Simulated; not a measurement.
# LiH: elastic constants, part 3 of 4

Aim: the elastic tensor from the stress of slightly strained cells, and the moduli that follow. Runs: cell and atoms relaxed (PAW); reference run (PAW); ions clamped (PAW); cell relaxed at 10 GPa (PAW); at 10 GPa (PAW); strain amplitude 0.0002 (PAW).

DFT PBEsol. The steps go on from the part before.

### Step 5. Cell relaxed at 10 GPa, PAW

Contents of input.yaml:

```yaml
crystal:
  lattice:
    - [0.0, 1.99037050277, 1.99037050277]
    - [1.99037050277, 0.0, 1.99037050277]
    - [1.99037050277, 1.99037050277, 0.0]
  atoms:
    - { symbol: Li, position: [0.0, 0.0, 0.0] }
    - { symbol: H, position: [0.5, 0.5, 0.5] }
kpoints:
  mp_grid: { grid: [10, 10, 10] }
scf:
  occupations: { method: fixed }
hamiltonian:
  xc: pbesol
  pseudopotentials: { kind: paw }
relax:
  f_tol: 0.002
  max_steps: 80
  cell: { p_target: 10 }
output:
  forces: true
  stress: true
  write_density: true
  write_potential: true
  elf: true
  volumetric_format: npy
```

Command:

```sh
$ dft run input.yaml --threads 1 --pin off --max-ram 2560MiB --backend cpu --events-out ev --progress --plain --runs-dir out
```

Log:

```text
Engine: dft
Pseudopotentials: kind: paw
Pseudopotential: Li, paw, valence charge 3, recommended cutoff 420 eV (normal), Li.paw
Pseudopotential: H, paw, valence charge 1, recommended cutoff 420 eV (normal), H.paw
Functional definition: PBEsol
  exchange = pbesol_x
  correlation = pbesol_c
Crystal: 2 atoms, lattice volume = 15.770 Å³
Basis set: ecut = 420 eV, 331 PW (Γ), exchange–correlation on 40×40×40 points (8 copies of the dense FFT grid, shifted against one another)
Bands: 6, of which v1, the nominal top of the filled ones, is band 2 counted from 1 (1 counted from 0)
Symmetry: 48 space group operations
Space group: Fm-3m (ITA 225), of the structure as read, at distance tolerance 2.5e-5 Å
k-points: 47 of 1000
Non-local potential: Li, projectors of the file, l = 0: 3, l = 1: 2, l = 2: 1
Non-local potential: H, projectors of the file, l = 0: 2, l = 1: 1
PAW form: soft (Blöchl's): semilocal exchange-correlation on the pseudo side does not see the compensation charge
PAW one-centre angular grid: Li, 110 points (default); XC on 64 Gauss nodes
PAW one-centre angular grid: H, 110 points (default); XC on 64 Gauss nodes
Initial density: superposition of atomic densities (neutral atoms: chi_scale 0, normalization atom), corrected by the library's trained network
Initial wavefunctions: pseudopotential atomic-orbital guess
Functional: x = pbesol(κ = 0.804, μ = 0.12345679012345678), c = pbesol(β = 0.046)
SCF iter   1: F=—  HF=-219.506075 eV  |F-HF|=—  |Δ(HF+E_count)|=         —  Δρ=7.69e-3  dr2=6.25e-3  ethr=1.77e-3  ⟨swp⟩=3.5  Hψ=1937  notcnv=0  defer=78
preconditioner: auto → none  [insulator: Δε(μ)=2.643 eV  Ē_g=14.167 eV  n_scr=0 (ndim 8)  ℏωp=13.2 eV  f_vac=0.000  ε∞_Penn≈1.9]
SCF iter   2: F=—  HF=-219.503554 eV  |F-HF|=—  |Δ(HF+E_count)|=   2.52e-3  Δρ=2.87e-3  dr2=8.40e-4  ethr=1.56e-4  ⟨swp⟩=1.3  Hψ=671  notcnv=0  defer=73
SCF iter   3: F=—  HF=-219.503180 eV  |F-HF|=—  |Δ(HF+E_count)|=   3.74e-4  Δρ=1.60e-4  dr2=3.46e-6  ethr=2.10e-5  ⟨swp⟩=2.7  Hψ=398  notcnv=0  defer=54
SCF iter   4: F=—  HF=-219.503176 eV  |F-HF|=—  |Δ(HF+E_count)|=   3.42e-6  Δρ=7.02e-5  dr2=5.82e-7  ethr=8.66e-8  ⟨swp⟩=2.0  Hψ=329  notcnv=0
iter 5 did not close the SCF: its close was put off for the readings that it lacked (scf_convergence_deferred on its scf_iter line)
SCF iter   5: F=-219.503176 eV  HF=-219.503176 eV  |F-HF|=1.13e-8  |Δ(HF+E_count)|=   2.03e-7  Δρ=1.43e-5  dr2=2.32e-8  ethr=1.46e-8  ⟨swp⟩=1.1  Hψ=287  notcnv=0
SCF iter   6: F=-219.503176 eV  HF=-219.503176 eV  |F-HF|=1.44e-10  |Δ(HF+E_count)|=   8.02e-9  Δρ=1.60e-6  dr2=2.93e-10  ethr=5.80e-10  ⟨swp⟩=4.0  Hψ=985  notcnv=0
SCF 1 converged in 6 iterations: F = -219.503176 eV  dr2 = 2.93e-10
relax step   1: F+E_penalty+E_count = -219.50317604 eV  Δ(F+E_penalty+E_count) = +0.000e0 eV  max|allowed force component| = 2.506e-30 eV/Å  Δτ_max = 0.0000 Å  P = -0.023 GPa  Ω = 15.770 Å³  (6 SCF iters, dr2 threshold 1.00e-7 eV, accepted)
Crystal: 2 atoms, lattice volume = 13.624 Å³
Basis set: ecut = 420 eV, 283 PW (Γ), exchange–correlation on 40×40×40 points (8 copies of the dense FFT grid, shifted against one another)
Initial density: handed on by an earlier stage of this run
Initial wavefunctions: those handed on with the density
iter 1 solved again at ethr=3.00e-4 eV; its pass at ethr=3.10e-3 eV (dr2=1.20e-2 eV) is discarded
SCF iter   1: F=—  HF=-219.467954 eV  |F-HF|=—  |Δ(HF+E_count)|=         —  Δρ=1.02e-2  dr2=1.20e-2  ethr=3.00e-4  ⟨swp⟩=1.0  Hψ=2702  notcnv=0  defer=1
preconditioner: auto → none  [insulator: Δε(μ)=2.690 eV  Ē_g=15.600 eV  n_scr=0 (ndim 8)  ℏωp=14.2 eV  f_vac=0.000  ε∞_Penn≈1.8]
SCF iter   2: F=—  HF=-219.463688 eV  |F-HF|=—  |Δ(HF+E_count)|=   4.27e-3  Δρ=3.27e-3  dr2=1.35e-3  ethr=3.00e-4  ⟨swp⟩=1.9  Hψ=341  notcnv=0  defer=44
SCF iter   3: F=—  HF=-219.463164 eV  |F-HF|=—  |Δ(HF+E_count)|=   5.25e-4  Δρ=2.61e-4  dr2=3.22e-6  ethr=3.37e-5  ⟨swp⟩=2.5  Hψ=390  notcnv=0  defer=52
SCF iter   4: F=—  HF=-219.463161 eV  |F-HF|=—  |Δ(HF+E_count)|=   2.23e-6  Δρ=1.31e-5  dr2=1.97e-8  ethr=5.00e-9  ⟨swp⟩=6.3  Hψ=1011  notcnv=0
SCF iter   5: F=-219.463161 eV  HF=-219.463161 eV  |F-HF|=1.27e-11  |Δ(HF+E_count)|=  5.14e-10  Δρ=1.13e-6  dr2=6.48e-11  ethr=4.94e-10  ⟨swp⟩=4.0  Hψ=1001  notcnv=0
SCF 2 converged in 5 iterations: F = -219.463161 eV  dr2 = 6.48e-11
relax step   2: F+E_penalty+E_count = -219.46316129 eV  Δ(F+E_penalty+E_count) = +4.001e-2 eV  max|allowed force component| = 1.982e-31 eV/Å  Δτ_max = 0.0000 Å  P = +6.936 GPa  Ω = 13.624 Å³  energy of the carried Pulay correction = +1.639e-3 eV  (5 SCF iters, dr2 threshold 2.00e-7 eV, accepted)
Crystal: 2 atoms, lattice volume = 12.855 Å³
Basis set: ecut = 420 eV, 259 PW (Γ), exchange–correlation on 40×40×40 points (8 copies of the dense FFT grid, shifted against one another)
iter 1 solved again at ethr=5.71e-5 eV; its pass at ethr=3.10e-3 eV (dr2=2.28e-3 eV) is discarded
SCF iter   1: F=—  HF=-219.422774 eV  |F-HF|=—  |Δ(HF+E_count)|=         —  Δρ=4.60e-3  dr2=2.28e-3  ethr=5.71e-5  ⟨swp⟩=1.0  Hψ=2644  notcnv=0  defer=10
preconditioner: auto → none  [insulator: Δε(μ)=2.553 eV  Ē_g=16.125 eV  n_scr=0 (ndim 8)  ℏωp=14.6 eV  f_vac=0.000  ε∞_Penn≈1.8]
SCF iter   2: F=—  HF=-219.421994 eV  |F-HF|=—  |Δ(HF+E_count)|=   7.80e-4  Δρ=1.50e-3  dr2=2.63e-4  ethr=5.70e-5  ⟨swp⟩=1.9  Hψ=344  notcnv=0  defer=48
SCF iter   3: F=—  HF=-219.421898 eV  |F-HF|=—  |Δ(HF+E_count)|=   9.59e-5  Δρ=1.23e-4  dr2=6.51e-7  ethr=6.59e-6  ⟨swp⟩=2.5  Hψ=380  notcnv=0  defer=51
SCF iter   4: F=—  HF=-219.421896 eV  |F-HF|=—  |Δ(HF+E_count)|=   1.76e-6  Δρ=5.96e-6  dr2=3.70e-9  ethr=5.00e-9  ⟨swp⟩=6.0  Hψ=893  notcnv=0
SCF iter   5: F=-219.421896 eV  HF=-219.421896 eV  |F-HF|=3.64e-12  |Δ(HF+E_count)|=  9.11e-11  Δρ=4.74e-7  dr2=1.11e-11  ethr=9.25e-11  ⟨swp⟩=3.3  Hψ=939  notcnv=0
SCF 3 converged in 5 iterations: F = -219.421896 eV  dr2 = 1.11e-11
relax step   3: F+E_penalty+E_count = -219.42189613 eV  Δ(F+E_penalty+E_count) = +4.127e-2 eV  max|allowed force component| = 4.889e-31 eV/Å  Δτ_max = 0.0000 Å  P = +10.674 GPa  Ω = 12.855 Å³  energy of the carried Pulay correction = +2.286e-3 eV  (5 SCF iters, dr2 threshold 2.00e-7 eV, accepted)
Crystal: 2 atoms, lattice volume = 12.987 Å³
iter 1 solved again at ethr=1.93e-6 eV; its pass at ethr=3.10e-3 eV (dr2=7.70e-5 eV) is discarded
SCF iter   1: F=—  HF=-219.430320 eV  |F-HF|=—  |Δ(HF+E_count)|=         —  Δρ=8.36e-4  dr2=7.70e-5  ethr=1.93e-6  ⟨swp⟩=1.0  Hψ=2402  notcnv=0  defer=5
preconditioner: auto → none  [insulator: Δε(μ)=2.507 eV  Ē_g=15.993 eV  n_scr=0 (ndim 8)  ℏωp=14.6 eV  f_vac=0.000  ε∞_Penn≈1.8]
SCF iter   2: F=—  HF=-219.430292 eV  |F-HF|=—  |Δ(HF+E_count)|=   2.79e-5  Δρ=2.73e-4  dr2=8.87e-6  ethr=1.93e-6  ⟨swp⟩=1.1  Hψ=285  notcnv=0  defer=20
SCF iter   3: F=-219.430289 eV  HF=-219.430289 eV  |F-HF|=1.41e-8  |Δ(HF+E_count)|=   3.15e-6  Δρ=2.32e-5  dr2=2.35e-8  ethr=5.00e-9  ⟨swp⟩=4.6  Hψ=1047  notcnv=0
SCF 4 converged in 3 iterations: F = -219.430289 eV  dr2 = 2.35e-8
relax step   4: F+E_penalty+E_count = -219.43028876 eV  Δ(F+E_penalty+E_count) = -8.393e-3 eV  max|allowed force component| = 4.848e-31 eV/Å  Δτ_max = 0.0000 Å  P = +9.969 GPa  Ω = 12.987 Å³  energy of the carried Pulay correction = +2.172e-3 eV  (3 SCF iters, dr2 threshold 2.00e-7 eV, accepted)
Basis set: ecut = 420 eV, 259 PW (Γ), exchange–correlation on 36×36×36 points (8 copies of the dense FFT grid, shifted against one another)
Initial wavefunctions: pseudopotential atomic-orbital guess (no wavefunctions were taken with the density)
iter 1 solved again at ethr=1.01e-7 eV; its pass at ethr=3.10e-3 eV (dr2=4.03e-6 eV) is discarded
SCF iter   1: F=—  HF=-219.428821 eV  |F-HF|=—  |Δ(HF+E_count)|=         —  Δρ=4.20e-4  dr2=2.10e-6  ethr=1.01e-7  ⟨swp⟩=1.9  Hψ=2618  notcnv=0  defer=78
preconditioner: auto → none  [insulator: Δε(μ)=2.516 eV  Ē_g=15.998 eV  n_scr=0 (ndim 8)  ℏωp=14.6 eV  f_vac=0.000  ε∞_Penn≈1.8]
SCF iter   2: F=—  HF=-219.428827 eV  |F-HF|=—  |Δ(HF+E_count)|=   5.84e-6  Δρ=2.11e-4  dr2=5.06e-7  ethr=5.26e-8  ⟨swp⟩=2.0  Hψ=329  notcnv=0  defer=1
SCF iter   3: F=—  HF=-219.428832 eV  |F-HF|=—  |Δ(HF+E_count)|=   4.26e-6  Δρ=6.13e-6  dr2=4.70e-10  ethr=1.27e-8  ⟨swp⟩=2.0  Hψ=329  notcnv=0
SCF iter   4: F=-219.428832 eV  HF=-219.428832 eV  |F-HF|=2.04e-11  |Δ(HF+E_count)|=   3.73e-9  Δρ=4.11e-7  dr2=6.49e-12  ethr=1.00e-12  ⟨swp⟩=6.0  Hψ=1328  notcnv=0
SCF 5 converged in 4 iterations: F = -219.428832 eV  dr2 = 6.49e-12
relax step   5: F+E_penalty+E_count = -219.42883151 eV  Δ(F+E_penalty+E_count) = +1.457e-3 eV  max|allowed force component| = 1.469e-31 eV/Å  Δτ_max = 0.0000 Å  P = +9.881 GPa  Ω = 12.987 Å³  stress off target by 1.19e-1 GPa  SCF on the basis re-selected at this cell (its energy is not comparable with the rows above)  (4 SCF iters)
basis re-selected at this cell: Δ(F+E_penalty+E_count) = +1.457e-3 eV, ΔP = -0.088 GPa vs the last step (what re-selecting the basis moved, of the pressure what is left beyond the Pulay correction that the steps carried, after the strain that the cell walked since its last selection, with what the two solves' SCF thresholds leave and, on support functions, any second-order correction that the steps lacked; it is no measure of the basis error at this ecutwfc). The dense FFT grid was sized anew with the basis: this SCF ran on 18×18×18 points, the steps before it on 20×20×20, so part of this shift can come from that change (see relax.cell in the input reference). This SCF's stress stands 1.19e-1 GPa from its target on what of the cell is left free (relax.cell.stress_tol is 5.00e-2 GPa) and its largest allowed force component is 1.47e-31 eV/Å (relax.f_tol is 2.00e-3 eV/Å): not within both, so this SCF does not close the relaxation
Crystal: 2 atoms, lattice volume = 12.964 Å³
iter 1 solved again at ethr=5.48e-8 eV; its pass at ethr=3.10e-3 eV (dr2=2.19e-6 eV) is discarded
SCF iter   1: F=—  HF=-219.427463 eV  |F-HF|=—  |Δ(HF+E_count)|=         —  Δρ=1.41e-4  dr2=2.19e-6  ethr=5.48e-8  ⟨swp⟩=1.0  Hψ=2365  notcnv=0  defer=1
preconditioner: auto → none  [insulator: Δε(μ)=2.516 eV  Ē_g=16.016 eV  n_scr=0 (ndim 8)  ℏωp=14.6 eV  f_vac=0.000  ε∞_Penn≈1.8]
SCF iter   2: F=—  HF=-219.427459 eV  |F-HF|=—  |Δ(HF+E_count)|=   4.50e-6  Δρ=4.60e-5  dr2=2.49e-7  ethr=5.47e-8  ⟨swp⟩=1.0  Hψ=284  notcnv=0  defer=1
SCF iter   3: F=-219.427459 eV  HF=-219.427459 eV  |F-HF|=3.85e-10  |Δ(HF+E_count)|=   8.96e-8  Δρ=3.74e-6  dr2=6.31e-10  ethr=8.79e-10  ⟨swp⟩=5.9  Hψ=839  notcnv=0
SCF 6 converged in 3 iterations: F = -219.427459 eV  dr2 = 6.31e-10
relax step   6: F+E_penalty+E_count = -219.42745889 eV  Δ(F+E_penalty+E_count) = +1.373e-3 eV  max|allowed force component| = 2.404e-31 eV/Å  Δτ_max = 0.0000 Å  P = +9.999 GPa  Ω = 12.964 Å³  energy of the carried Pulay correction = +1.979e-5 eV  (3 SCF iters, dr2 threshold 3.52e-8 eV, accepted)
iter 1 solved again at ethr=1.06e-7 eV; its pass at ethr=3.10e-3 eV (dr2=4.26e-6 eV) is discarded
SCF iter   1: F=—  HF=-219.427448 eV  |F-HF|=—  |Δ(HF+E_count)|=         —  Δρ=6.40e-6  dr2=1.12e-9  ethr=1.06e-7  ⟨swp⟩=1.9  Hψ=2615  notcnv=0  defer=78
eigensolver tolerance schedule: the retry pair's looser diagonalisation over-reported the residual by 3790.20 of it (diagonalisation noise at 0.15 of the residual, at the tolerance the schedule requests for it); recorded, not acted on — ethr = c·dr2/N_el stays at c = 1.0e-1
preconditioner: auto → none  [insulator: Δε(μ)=2.514 eV  Ē_g=16.015 eV  n_scr=0 (ndim 8)  ℏωp=14.6 eV  f_vac=0.000  ε∞_Penn≈1.8]
SCF iter   2: F=—  HF=-219.427445 eV  |F-HF|=—  |Δ(HF+E_count)|=   3.71e-6  Δρ=3.14e-6  dr2=2.63e-10  ethr=2.81e-11  ⟨swp⟩=2.0  Hψ=376  notcnv=0  defer=1
SCF iter   3: F=-219.427445 eV  HF=-219.427445 eV  |F-HF|=6.96e-12  |Δ(HF+E_count)|=  3.30e-10  Δρ=2.85e-7  dr2=4.37e-12  ethr=1.00e-12  ⟨swp⟩=3.3  Hψ=1473  notcnv=0
SCF 7 converged in 3 iterations: F = -219.427445 eV  dr2 = 4.37e-12
relax step   7: F+E_penalty+E_count = -219.42744456 eV  Δ(F+E_penalty+E_count) = +1.434e-5 eV  max|allowed force component| = 3.410e-31 eV/Å  Δτ_max = 0.0000 Å  P = +9.999 GPa  Ω = 12.964 Å³  stress off target by 1.27e-3 GPa  SCF on the basis re-selected at this cell (its energy is not comparable with the rows above)  (3 SCF iters)
basis re-selected at this cell: Δ(F+E_penalty+E_count) = +1.434e-5 eV, ΔP = -0.000 GPa vs the last step (what re-selecting the basis moved, of the pressure what is left beyond the Pulay correction that the steps carried, after the strain that the cell walked since its last selection, with what the two solves' SCF thresholds leave and, on support functions, any second-order correction that the steps lacked; it is no measure of the basis error at this ecutwfc). This SCF's stress stands 1.27e-3 GPa from its target on what of the cell is left free (relax.cell.stress_tol is 5.00e-2 GPa) and its largest allowed force component is 3.41e-31 eV/Å (relax.f_tol is 2.00e-3 eV/Å): within both
SCF converged after 3 iterations
Free energy (F): -219.427445 eV
Harris-Foulkes:  -219.427445 eV  (|F-HF|=6.96e-12)
Internal energy: -219.427445 eV  (E = F + TS)
E sigma→0 (E₀):  -219.427445 eV
Fermi energy:    2.100951 eV
--- Per-component energies (eV) ---
  E_band       = -84.570796
  E_kinetic    = 37.577721
  E_local      = -115.814841  (includes V_loc(G=0)·N_el)
  E_nonlocal   = -31.483686
  E_hartree    = 32.134976
  E_xc         = -20.551735
  E_vxc        = -26.757678  (∫ρ·V_xc dr)
  E_paw        = -20.144439  (= ΣΔE_a)
  E_vpaw       = -12.361108  (= ΣTr[D̂ρ^β])
  E_aug_tail   = -0.001155  (compensation charges beyond the density's cutoff)
  E_ewald      = -101.144286
  E_smearing   = -0.000000  (= −TS)
  E_closure    = 0.000000  (closes the sum)
  Σ components = -219.427445   (vs F -219.427445, Δ=0.00e0)
--- Forces (eV/Å), atoms counted from 1 ---
  atom   1  Li    -0.00000000     0.00000000    -0.00000000
  atom   2  H      0.00000000    -0.00000000    -0.00000000
  max |Σ_I F_I| component: 6.33e-31 eV/Å
--- Stress (GPa, compression-positive) ---
        9.998735       0.000000       0.000000
        0.000000       9.998735       0.000000
        0.000000      -0.000000       9.998735
  P = ⅓ Tr σ = 9.9987 GPa (99.987 kbar)
--- Band table (eV; the first three rows and the last of 47) ---
  k-point 0: bands = ["-41.5328", "-4.2911", "21.2329", "22.1751", "22.1751", "22.1751"]
  k-point 1: bands = ["-41.5223", "-4.1061", "18.8579", "21.4460", "21.6760", "21.6760"]
  k-point 2: bands = ["-41.4949", "-3.5620", "14.7854", "20.0523", "20.9021", "20.9021"]
  k-point 46: bands = ["-41.3898", "1.7581", "6.3154", "8.4227", "15.4076", "22.2039"]
--- Relaxed structure (5 steps of the walk, 5 accepted, 2 SCFs on fresh bases) ---
  F+E_penalty+E_count = -219.42744456 eV   max|allowed force component| = 3.410e-31 eV/Å   (the final SCF, on the basis selected at the relaxed cell)
  cell:  # Å, volume = 12.9644 Å³
    - [4.429788600362562e-33, 1.86455043554686, 1.86455043554686]
    - [1.86455043554686, 4.569916399363654e-34, 1.86455043554686]
    - [1.86455043554686, 1.86455043554686, -3.5826834606297123e-34]
  atoms:
    - { symbol: Li, position: [1.2901651169681708e-34, -9.031155818777363e-34, -3.870495350904569e-34] }
    - { symbol: H, position: [0.5, 0.5, 0.5] }
```

It took 3.1 s on 1 thread of Arm Neoverse V1, shared host; peak memory 0.26 GiB.

The steps of the relaxation:

| step | energy from step 1 (eV/cell) | largest force component (eV/Å) | pressure (GPa) | volume (Å³) |
| --- | --- | --- | --- | --- |
| 1 | 0.0000 | 0.0000 | -0.02 | 15.77 |
| 2 | 0.0400 | 0.0000 | 6.94 | 13.62 |
| 3 | 0.0813 | 0.0000 | 10.67 | 12.85 |
| 4 | 0.0729 | 0.0000 | 9.97 | 12.99 |
| 5 | 0.0743 | 0.0000 | 9.88 | 12.99 |
| 6 | 0.0757 | 0.0000 | 10.00 | 12.96 |
| 7 | 0.0757 | 0.0000 | 10.00 | 12.96 |

Step 1 is the start. Steps 5, 7 repeat the geometry before on a plane-wave basis chosen anew for that cell, so the energy can jump there without any move; the table keeps such jumps.

| input's cell | before | after | change |
| --- | --- | --- | --- |
| a (Å) | 2.815 | 2.637 | -6.3 % |
| b (Å) | 2.815 | 2.637 | -6.3 % |
| c (Å) | 2.815 | 2.637 | -6.3 % |
| volume (Å³/atom) | 7.89 | 6.48 | -17.8 % |

[end of part 3 of 4]
